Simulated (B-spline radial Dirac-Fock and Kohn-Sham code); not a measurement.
# Inner shells of Np⁸⁴⁺

Wanted for neptunium as Np⁸⁴⁺: its X-ray form factor and Compton profile and the binding energy of each subshell.

Method: a free atom or ion on a radial basis; each step names its model; computed with B-spline radial Dirac-Fock and Kohn-Sham code, version 2.

## Step 1: The atom as given

Np⁸⁴⁺, configuration [He] 2s2 2p5.

```yaml
nuclear_charge: 93
electrons: 9
mass_number: 237
nuclear_rms_radius: 5.7436 fm
```

## Step 2: Scattering by the electron cloud

Model: Dirac-Fock average of configuration, finite nucleus; form factor of the spherical density, Waller-Hartree incoherent function, impulse-approximation Compton profiles.

The run's settings:

```ini
task = scatter
Z = 93
charge = 84
configuration = 1s2 2s2 2p5
mass_number = 237
rms_radius = 5.7436  # fm
s = [0.0, 0.08, 0.1, 0.13, 0.16, 0.19, 0.24, 0.3, 0.36, 0.45, 0.55, 0.68, 0.84, 1.03, 1.27, 1.56, 1.93, 2.37, 2.92, 3.6, 4.43, 5.46, 6.73]  # 1/A
pz = [0, 0.1, 0.14, 0.18, 0.25, 0.34, 0.45, 0.61, 0.83, 1.1, 1.5, 2.1, 2.8, 3.8, 5.1, 6.9, 9.3, 13.0, 17.0, 23.0, 31.0]  # a.u.
photon_energy = [2000, 5000, 10000, 17479.3, 20000, 100000, 200000, 500000]  # eV
```

From the run's result record (rounded, not every field):

```text
{
  "status": "converged",
  "form_factor [e]": [9.0, 8.9989, 8.9983, 8.9971, 8.9956, 8.9937, 8.99, 8.9844, 8.9775, 8.965, 8.9477, 8.9203, 8.8787, 8.8186, 8.7262, 8.5915, 8.3856, 8.0966, 7.6799, 7.1036, 6.3527, 5.4221, 4.3783],
  "incoherent": [5.1671e-11, 0.0013698, 0.0021401, 0.0036163, 0.0054771, 0.007722, 0.012316, 0.019232, 0.027673, 0.043179, 0.064379, 0.09811, 0.14902, 0.22257, 0.33489, 0.49764, 0.74388, 1.0843, 1.5646, 2.209, 3.0151, 3.9639, 4.9669],
  "compton_total [1/a.u.]": [0.13488, 0.13487, 0.13487, 0.13487, 0.13487, 0.13486, 0.13485, 0.13482, 0.13478, 0.1347, 0.13455, 0.13424, 0.13375, 0.13281, 0.13117, 0.12817, 0.12294, 0.11261, 0.099361, 0.07839, 0.053904],
  "shells": ["1s1/2", "2s1/2", "2p1/2", "2p3/2"],
  "occupation": [2.0, 2.0, 1.6667, 3.3333],
  "mean_momentum [a.u.]": [113.83, 41.337, 53.288, 42.874],
  "r2 [bohr^2]": 0.023548,
  "r_inverse [1/bohr]": 446.52,
  "r1 [bohr]": 0.38923,
  "coherent [b]": [53.858, 53.716, 53.216, 51.885, 51.293, 22.873, 8.9472, 2.0802],
  "incoherent_cross_section [b]": [0.001832, 0.011246, 0.043539, 0.12587, 0.16149, 1.6555, 2.264, 2.1863],
  "radial_jk": {
    "2p": {"j0": [1.0, 0.99985, 0.99977, 0.99961, 0.9994, 0.99916, 0.99866, 0.9979, 0.99698, 0.99528, 0.99296, 0.98927, 0.98368, 0.97558, 0.96316, 0.94505, 0.91737, 0.87857, 0.82269, 0.74554, 0.64527, 0.52144, 0.38317], "j2": [0.0, 5.9801e-05, 9.3433e-05, 0.00015788, 0.00023911, 0.00033711, 0.00053765, 0.00083954, 0.001208, 0.0018847, 0.0028097, 0.0042811, 0.0065008, 0.0097048, 0.014592, 0.021659, 0.032314, 0.046949, 0.067362, 0.094128, 0.12609, 0.16012, 0.18848], "r2": 0.00317, "r4": 2.027e-05, "r6": 2.1613e-07}
  }
}
```

Form factor and incoherent function, every second point:

| s (1/Å) | f (e) | f / N | S(s) |
| --- | --- | --- | --- |
| 0 | 9.000 | 1.000 | 0 |
| 0.100 | 8.998 | 1.000 | 0.002140 |
| 0.160 | 8.996 | 1.000 | 0.005477 |
| 0.240 | 8.990 | 0.999 | 0.01232 |
| 0.360 | 8.978 | 0.998 | 0.02767 |
| 0.550 | 8.948 | 0.994 | 0.06438 |
| 0.840 | 8.879 | 0.987 | 0.1490 |
| 1.27 | 8.726 | 0.970 | 0.3349 |
| 1.93 | 8.386 | 0.932 | 0.7439 |
| 2.92 | 7.680 | 0.853 | 1.565 |
| 4.43 | 6.353 | 0.706 | 3.015 |
| 6.73 | 4.378 | 0.486 | 4.967 |

## Step 3: Hole states by ΔSCF

Model: Dirac-Fock average of configuration, Delta-SCF, finite nucleus, first-order Breit with its frequency dependence, self-energy and vacuum polarisation.

The run's settings:

```ini
task = binding
```

From the run's result record (rounded, not every field):

```text
{
  "status": "converged",
  "shells": ["K", "L1", "L2,3"],
  "total_energy_parts [Ha]": [-17630.974, 27.9235715, -2.21072151, -0.698209102, 33.1854463, -8.12652351],
  "koopmans [eV]": [128946.0, 31216.0, 27781.6],
  "dirac_coulomb [eV]": [128921.0, 31213.2, 27778.3],
  "gaunt [eV]": [-495.925, -59.0896, -73.8317],
  "retardation [eV]": [28.8482, 4.77197, 9.58835],
  "breit_frequency [eV]": [9.13805, -0.862659, 3.87271],
  "self_energy [eV]": [-359.426, -62.0718, -7.04995],
  "vacuum_polarisation [eV]": [91.0978, 15.1078, 0.537056],
  "binding [eV]": [128195.0, 31111.1, 27711.4],
  "mean_radius [bohr]": [0.0134176, 0.0546144, 0.0539055]
}
```

total_energy_parts: Dirac-Coulomb, Gaunt, retardation, frequency dependence, self-energy, vacuum polarisation. 

Each level as Koopmans' value plus corrections (eV):

| level | -ε | relaxation | Breit | QED | binding |
| --- | --- | --- | --- | --- | --- |
| 1s | 128945.8 | -24.91 | -457.94 | -268.33 | 128194.6 |
| 2s | 31216.0 | -2.76 | -55.18 | -46.96 | 31111.1 |
| 2p | 27781.6 | -3.28 | -60.37 | -6.51 | 27711.4 |

## Step 4: Outcome

```
                             quantity          value
     rms radius of the electron cloud    0.0512 bohr
                form factor halves at        6.6 1/Å
              Compton profile at zero  0.1349 1/a.u.
         deepest level listed, K (1s)    128194.6 eV
               least bound, L2,3 (2p)     27711.4 eV
ionisation energy, NIST (theoretical)     26300.0 eV
```

**Reading.** f falls from 9 to half of that at s = 6.6 1/Å. Incoherent scattering outweighs coherent from 500 keV on, among the energies asked. The K (1s) level lies 24.9 eV under Koopmans' value by relaxation alone; Breit gives -457.94 and QED -268.33 eV. NIST's ionisation energy differs by -1411.45 eV from the least binding energy; the calculation averages open shells over their j components and terms. The Hartree-Fock and Dirac-Fock values hold no electron correlation.
